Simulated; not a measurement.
# C₅H₅F₃: single points with varied inputs

Aim: run C₅H₅F₃ under a spread of inputs, and see what each costs and gives.

Computed with an electronic-structure code, Gaussian basis. Level: the settings change from run to run.

## Step 1: The molecule

The geometry comes from an earlier relaxation with PBE0-D4 in a triple-zeta def2 set; it is a stationary point, not always the lowest conformer.

13 atoms, charge 0, spin multiplicity 1.

Atoms are counted from 1 here; the program's logs count them from 0.

Bond lengths: F1–C2 1.375 Å, C2–C3 1.525 Å, C2–C6 1.543 Å, C2–H9 1.092 Å, C3–C4 1.501 Å, C3–H10 1.093 Å, C3–H11 1.095 Å, C4–C5 1.326 Å, C4–H12 1.083 Å, C5–C6 1.491 Å, C5–H13 1.081 Å, C6–F7 1.348 Å, C6–F8 1.369 Å. Angles: F1–C2–C3 109.6°, F1–C2–C6 109.2°, F1–C2–H9 108.1°, C3–C2–C6 104.4°, C3–C2–H9 114.8°, C6–C2–H9 110.7°, C2–C3–C4 103.8°, C2–C3–H10 109.9°, C2–C3–H11 111.6°, C4–C3–H10 113.3°, C4–C3–H11 111.0°, H10–C3–H11 107.2°, C3–C4–C5 112.8°, C3–C4–H12 122.4°, C5–C4–H12 124.7°, C4–C5–C6 110.2°, C4–C5–H13 127.6°, C6–C5–H13 122.2° and more.

## Step 2: BCCD(T)/6-31G*

This run has correlated electrons set to outside_noble_gas.

The input, in.yaml:

```yaml
crystal:
  periodic: [false, false, false]
  atoms:
    - {symbol: F, position_ang: [-0.777218, -0.610893, 1.856659]}
    - {symbol: C, position_ang: [0.029359, -0.803364, 0.760127]}
    - {symbol: C, position_ang: [1.024541, 0.347411, 0.649910]}
    - {symbol: C, position_ang: [0.412436, 1.252965, -0.378379]}
    - {symbol: C, position_ang: [-0.607876, 0.693775, -1.014888]}
    - {symbol: C, position_ang: [-0.822274, -0.697433, -0.522425]}
    - {symbol: F, position_ang: [-2.116890, -1.002651, -0.304390]}
    - {symbol: F, position_ang: [-0.362496, -1.609727, -1.434415]}
    - {symbol: H, position_ang: [0.482343, -1.793303, 0.840873]}
    - {symbol: H, position_ang: [1.152058, 0.824211, 1.624582]}
    - {symbol: H, position_ang: [2.011284, -0.001476, 0.328973]}
    - {symbol: H, position_ang: [0.798138, 2.244892, -0.581455]}
    - {symbol: H, position_ang: [-1.203003, 1.120891, -1.810473]}
basis:
  gaussian: {orbitals: "6-31G*"}
hamiltonian: {xc: {name: HF}}
correlation: {method: bccd_t, electrons: outside_noble_gas}
```

Run with:

```console
dft run in.yaml --threads 4 --pin off --events-out ev --progress --plain --max-ram 11315MiB
```

Log:

```text
Functional definition: HF
  name "HF"
  cite "Fock, Z. Phys. 61, 126 (1930) doi:10.1007/BF01340294"
  parent pbe
  exchange = exact_x
  correlation = 0
1262 factors; integrals over basis functions are off by at most 9.1e-4 eV
mean field evaluation 1: about -13344.1754 eV, gradient 4.3e1 eV
mean field evaluation 2: about -13344.1901 eV, gradient 4.3e1 eV
mean field evaluation 4: about -13348.3132 eV, gradient 4.8e0 eV
mean field evaluation 8: about -13348.3783 eV, gradient 2.4e-4 eV
mean field evaluation 16: about -13348.3607 eV, gradient 2.5e-1 eV
mean field -13348.37827644 eV, -490.5438538032 hartree, gradient 3.6e-6 eV, S^2 0.000000; 0 other end points of the search recorded, 0 dependent functions left out
8 core orbitals not correlated: weight in the atoms' cores, before any rotation towards them, 1.000 or more for the frozen orbitals, at most 0.000 for the correlated occupied ones
reference -13348.37827644 eV, -490.5438538032 hartree; 23, 23 occupied and 99, 99 virtual orbitals, 1262 factors
second order -31.03419865 eV of doubles, -0.00000000 eV of singles
cycle   1  -31.16603943 eV  change   -1.3e-1 eV  update   1.3e-1
cycle   2  -31.89024706 eV  change   -7.2e-1 eV  update   4.5e-2
cycle   3  -32.09792140 eV  change   -2.1e-1 eV  update   2.0e-2
cycle   4  -32.09082074 eV  change    7.1e-3 eV  update   4.9e-3
cycle   5  -32.08930476 eV  change    1.5e-3 eV  update   1.8e-3
cycle   6  -32.09011746 eV  change   -8.1e-4 eV  update   5.6e-4
cycle   7  -32.08998105 eV  change    1.4e-4 eV  update   2.5e-4
cycle   8  -32.08976091 eV  change    2.2e-4 eV  update   7.0e-5
cycle   9  -32.08978419 eV  change   -2.3e-5 eV  update   3.0e-5
perturbative correction -1.08138268 eV, -0.0397400803 hartree
Total energy: -13381.54944330 eV, -491.7628717012 hartree
```

Wall time 34 s (4 threads of Arm Neoverse V1, shared host); peak memory 1.3 GiB.

## Step 3: PBE-QIDH/STO-3G

in.yaml, as its differences from that of step 2:

```diff
@@ -17,4 +17,3 @@
 basis:
-  gaussian: {orbitals: "6-31G*"}
-hamiltonian: {xc: {name: HF}}
-correlation: {method: bccd_t, electrons: outside_noble_gas}
+  gaussian: {orbitals: STO-3G}
+hamiltonian: {xc: {name: PBE-QIDH}}
```

Launched as before.

Log (excerpt; [...] marks lines left out):

```text
Functional definition: PBE-QIDH
  name "PBE-QIDH"
  cite "Brémond, Sancho-García, Pérez-Jiménez & Adamo, J. Chem. Phys. 141, 031101 (2014) doi:10.1063/1.4890314"
  cite "Perdew, Burke & Ernzerhof, Phys. Rev. Lett. 77, 3865 (1996) doi:10.1103/PhysRevLett.77.3865"
[...]
653 factors; integrals over basis functions are off by at most 4.2e-5 eV
[...]
mean field -13207.27145178 eV, -485.3582736427 hartree, gradient 4.2e-6 eV, S^2 0.000000; 0 other end points of the search recorded, 0 dependent functions left out
8 core orbitals not correlated: weight in the atoms' cores, before any rotation towards them, 1.000 or more for the frozen orbitals, at most 0.000 for the correlated occupied ones
reference -13207.27145827 eV, -485.3582738812 hartree; 23, 23 occupied and 14, 14 virtual orbitals, 653 factors
second order -9.82228115 eV of doubles, -0.00000000 eV of singles
Total energy: -13210.54555199 eV, -485.4785946061 hartree
```

Wall time 1.1 s (4 threads of Arm Neoverse V1, shared host).

## Step 4: wB97X-V/STO-3G

in.yaml, as its differences from that of step 3:

```diff
@@ -18,2 +18,3 @@
   gaussian: {orbitals: STO-3G}
-hamiltonian: {xc: {name: PBE-QIDH}}
+hamiltonian: {xc: {name: wB97X-V}}
+output: {forces: true}
```

The command is unchanged.

Log (excerpt; [...] marks lines left out):

```text
Functional definition: wB97X-V
  name "wB97X-V"
  cite "Mardirossian & Head-Gordon, Phys. Chem. Chem. Phys. 16, 9904 (2014) doi:10.1039/C3CP54374A"
  cite "Becke, J. Chem. Phys. 107, 8554 (1997) doi:10.1063/1.475007"
  cite "Vydrov & Van Voorhis, J. Chem. Phys. 133, 244103 (2010) doi:10.1063/1.3521275"
[...]
      + integral(e_c_pw_opposite_spin*poly(b97_u_opposite, cos0, cos1)) + vv10(b, c)
653 factors; integrals over basis functions are off by at most 4.2e-5 eV
200 factors; integrals over basis functions are off by at most 1.0e-6 eV
[...]
mean field -13231.43173136 eV, -486.2461475409 hartree, gradient 3.3e-5 eV, S^2 0.000000; 0 other end points of the search recorded, 0 dependent functions left out
[...]
reference -13231.43173033 eV, -486.2461475033 hartree; 31, 31 occupied and 14, 14 virtual orbitals, 653 factors
Total energy: -13231.43173033 eV, -486.2461475033 hartree
[...]
Atom 3 at     0.412436     1.252965    -0.378379 Å, force    -0.339185     0.654693    -0.651303 eV/Å
Atom 4 at    -0.607876     0.693775    -1.014888 Å, force     0.510198     1.747177    -0.280056 eV/Å
Atom 5 at    -0.822274    -0.697433    -0.522425 Å, force     0.183002    -0.644857    -0.745084 eV/Å
Atom 6 at    -2.116890    -1.002651    -0.304390 Å, force    -2.917511    -0.523036     0.776778 eV/Å
Atom 7 at    -0.362496    -1.609727    -1.434415 Å, force     0.888665    -1.535147    -1.738141 eV/Å
Atom 8 at     0.482343    -1.793303     0.840873 Å, force     0.703499    -0.812614    -0.238711 eV/Å
Atom 9 at     1.152058     0.824211     1.624582 Å, force     0.036044     0.271261     0.339374 eV/Å
Atom 10 at     2.011284    -0.001476     0.328973 Å, force     0.322854    -0.104873    -0.115822 eV/Å
Atom 11 at     0.798138     2.244892    -0.581455 Å, force     0.270584     0.505155    -0.019011 eV/Å
Atom 12 at    -1.203003     1.120891    -1.810473 Å, force    -0.238944     0.248952    -0.370154 eV/Å
Dipole moment:     0.273461     0.177943    -0.024449 e Å
```

Run time: 4 s. Hardware: 4 threads of Arm Neoverse V1, shared host.

Largest force 3.064 eV/Å, dipole 1.57 D.

## Step 5: HF/aug-cc-pVTZ

Options: charge -1, multiplicity 2, atoms shaken by 0.03 Å.

The input, in.yaml:

```yaml
crystal:
  periodic: [false, false, false]
  atoms:
    - {symbol: F, position_ang: [-0.799174, -0.619955, 1.878393]}
    - {symbol: C, position_ang: [0.075938, -0.792910, 0.762329]}
    - {symbol: C, position_ang: [0.980085, 0.372159, 0.610549]}
    - {symbol: C, position_ang: [0.379266, 1.252782, -0.389811]}
    - {symbol: C, position_ang: [-0.599671, 0.701626, -1.085905]}
    - {symbol: C, position_ang: [-0.795364, -0.698489, -0.512078]}
    - {symbol: F, position_ang: [-2.133428, -1.020292, -0.343036]}
    - {symbol: F, position_ang: [-0.380522, -1.590011, -1.431609]}
    - {symbol: H, position_ang: [0.512812, -1.762765, 0.864205]}
    - {symbol: H, position_ang: [1.099463, 0.863283, 1.641919]}
    - {symbol: H, position_ang: [2.013939, 0.004357, 0.358744]}
    - {symbol: H, position_ang: [0.771758, 2.243891, -0.549183]}
    - {symbol: H, position_ang: [-1.147523, 1.170113, -1.765849]}
basis:
  gaussian: {orbitals: aug-cc-pVTZ}
total_charge: -1
magnetization: {spin_polarized: true, initial_magnetization: 1}
hamiltonian: {xc: {name: HF}}
output: {forces: true}
```

Same command.

Log (excerpt; [...] marks lines left out):

```text
Functional definition: HF
  name "HF"
  cite "Fock, Z. Phys. 61, 126 (1930) doi:10.1007/BF01340294"
  parent pbe
[...]
2229 factors; their error is unknown
[...]
a density is far from that of the atoms, so the factors are made again for it
2898 factors; integrals over basis functions are off by at most 8.9e-4 eV
mean field -13352.39563087 eV, -490.6914888555 hartree, gradient 4.6e-6 eV, S^2 0.750230; 0 other end points of the search recorded, 0 dependent functions left out
[...]
reference -13352.39563087 eV, -490.6914888555 hartree; 32, 31 occupied and 451, 452 virtual orbitals, 2898 factors
Total energy: -13352.39563087 eV, -490.6914888555 hartree
Atom 0 at    -0.799174    -0.619955     1.878393 Å, force     1.397168    -0.234897    -1.500561 eV/Å
Atom 1 at     0.075938    -0.792910     0.762329 Å, force    -3.131968    -0.033976     0.579865 eV/Å
[...]
Atom 3 at     0.379266     1.252782    -0.389811 Å, force    -0.197049     0.898983    -1.245375 eV/Å
Atom 4 at    -0.599671     0.701626    -1.085905 Å, force     2.490118    -1.980723     4.702830 eV/Å
Atom 5 at    -0.795364    -0.698489    -0.512078 Å, force    -2.076688     0.151139    -1.703903 eV/Å
Atom 6 at    -2.133428    -1.020292    -0.343036 Å, force     1.785745     0.446873     0.296442 eV/Å
Atom 7 at    -0.380522    -1.590011    -1.431609 Å, force     0.257696    -0.475499     0.252558 eV/Å
Atom 8 at     0.512812    -1.762765     0.864205 Å, force     0.221134    -0.161791     0.090008 eV/Å
Atom 9 at     1.099463     0.863283     1.641919 Å, force    -0.153149    -0.630079    -1.812299 eV/Å
Atom 10 at     2.013939     0.004357     0.358744 Å, force    -1.127547     0.736897    -0.003989 eV/Å
Atom 11 at     0.771758     2.243891    -0.549183 Å, force    -0.061862    -0.138165    -0.036978 eV/Å
Atom 12 at    -1.147523     1.170113    -1.765849 Å, force    -2.249571     1.277701    -2.821197 eV/Å
Dipole moment:    -1.842415    -2.372628     0.179235 e Å
```

Run time: 4.7 min. Hardware: 4 threads of Arm Neoverse V1, shared host; peak memory 4.4 GiB.

Largest force 5.678 eV/Å, ⟨S²⟩ 0.750.

## Step 6: B97/STO-3G

Set apart from the defaults: atoms shaken by 0.03 Å.

The input, in.yaml:

```yaml
crystal:
  periodic: [false, false, false]
  atoms:
    - {symbol: F, position_ang: [-0.820341, -0.574418, 1.845525]}
    - {symbol: C, position_ang: [0.095721, -0.844367, 0.684815]}
    - {symbol: C, position_ang: [1.010938, 0.316125, 0.610075]}
    - {symbol: C, position_ang: [0.414815, 1.298939, -0.412515]}
    - {symbol: C, position_ang: [-0.657980, 0.705814, -0.987282]}
    - {symbol: C, position_ang: [-0.761581, -0.717036, -0.535540]}
    - {symbol: F, position_ang: [-2.123480, -1.032087, -0.269213]}
    - {symbol: F, position_ang: [-0.362450, -1.572242, -1.486047]}
    - {symbol: H, position_ang: [0.474163, -1.782953, 0.789273]}
    - {symbol: H, position_ang: [1.165397, 0.805281, 1.589855]}
    - {symbol: H, position_ang: [1.977905, -0.010772, 0.337690]}
    - {symbol: H, position_ang: [0.761071, 2.249315, -0.550650]}
    - {symbol: H, position_ang: [-1.210479, 1.125375, -1.786549]}
basis:
  gaussian: {orbitals: STO-3G}
hamiltonian: {xc: {name: B97}}
output: {forces: true}
```

Same command.

Log (excerpt; [...] marks lines left out):

```text
Functional definition: B97
  name "B97"
  cite "Becke, J. Chem. Phys. 107, 8554 (1997) doi:10.1063/1.475007"
[...]
      + integral(e_c_pw_opposite_spin*poly(b97_u_opposite, cos0, cos1, cos2))
653 factors; integrals over basis functions are off by at most 3.8e-5 eV
[...]
mean field -13229.92644662 eV, -486.1908293471 hartree, gradient 1.6e-5 eV, S^2 0.000000; 0 other end points of the search recorded, 0 dependent functions left out
[...]
reference -13229.92645978 eV, -486.1908298306 hartree; 31, 31 occupied and 14, 14 virtual orbitals, 653 factors
Total energy: -13229.92645978 eV, -486.1908298306 hartree
Atom 0 at    -0.820341    -0.574418     1.845525 Å, force     1.291392    -0.755897    -1.446480 eV/Å
Atom 1 at     0.095721    -0.844367     0.684815 Å, force    -4.178387     3.481262     4.704031 eV/Å
Atom 2 at     1.010938     0.316125     0.610075 Å, force     1.628793     2.870306     0.891423 eV/Å
Atom 3 at     0.414815     1.298939    -0.412515 Å, force    -2.536591    -4.580129     0.581414 eV/Å
Atom 4 at    -0.657980     0.705814    -0.987282 Å, force     2.682781     2.256557     0.541117 eV/Å
Atom 5 at    -0.761581    -0.717036    -0.535540 Å, force    -4.187895    -0.023450    -0.605185 eV/Å
Atom 6 at    -2.123480    -1.032087    -0.269213 Å, force    -0.182578    -0.182351     0.325688 eV/Å
Atom 7 at    -0.362450    -1.572242    -1.486047 Å, force     1.197016    -2.503414    -2.944896 eV/Å
Atom 8 at     0.474163    -1.782953     0.789273 Å, force     2.203481    -4.150145     0.465393 eV/Å
Atom 9 at     1.165397     0.805281     1.589855 Å, force    -0.275344    -0.053449     0.175074 eV/Å
Atom 10 at     1.977905    -0.010772     0.337690 Å, force     2.183535    -0.507352    -0.912296 eV/Å
Atom 11 at     0.761071     2.249315    -0.550650 Å, force     1.419745     3.600461    -0.567970 eV/Å
Atom 12 at    -1.210479     1.125375    -1.786549 Å, force    -1.245947     0.547601    -1.207313 eV/Å
Dipole moment:     0.341729     0.143789    -0.066712 e Å
```

Run time: 2.3 s. Hardware: 4 threads of Arm Neoverse V1, shared host.

Largest force 7.191 eV/Å, dipole 1.81 D.

(Part 1 of 2 ends here.)
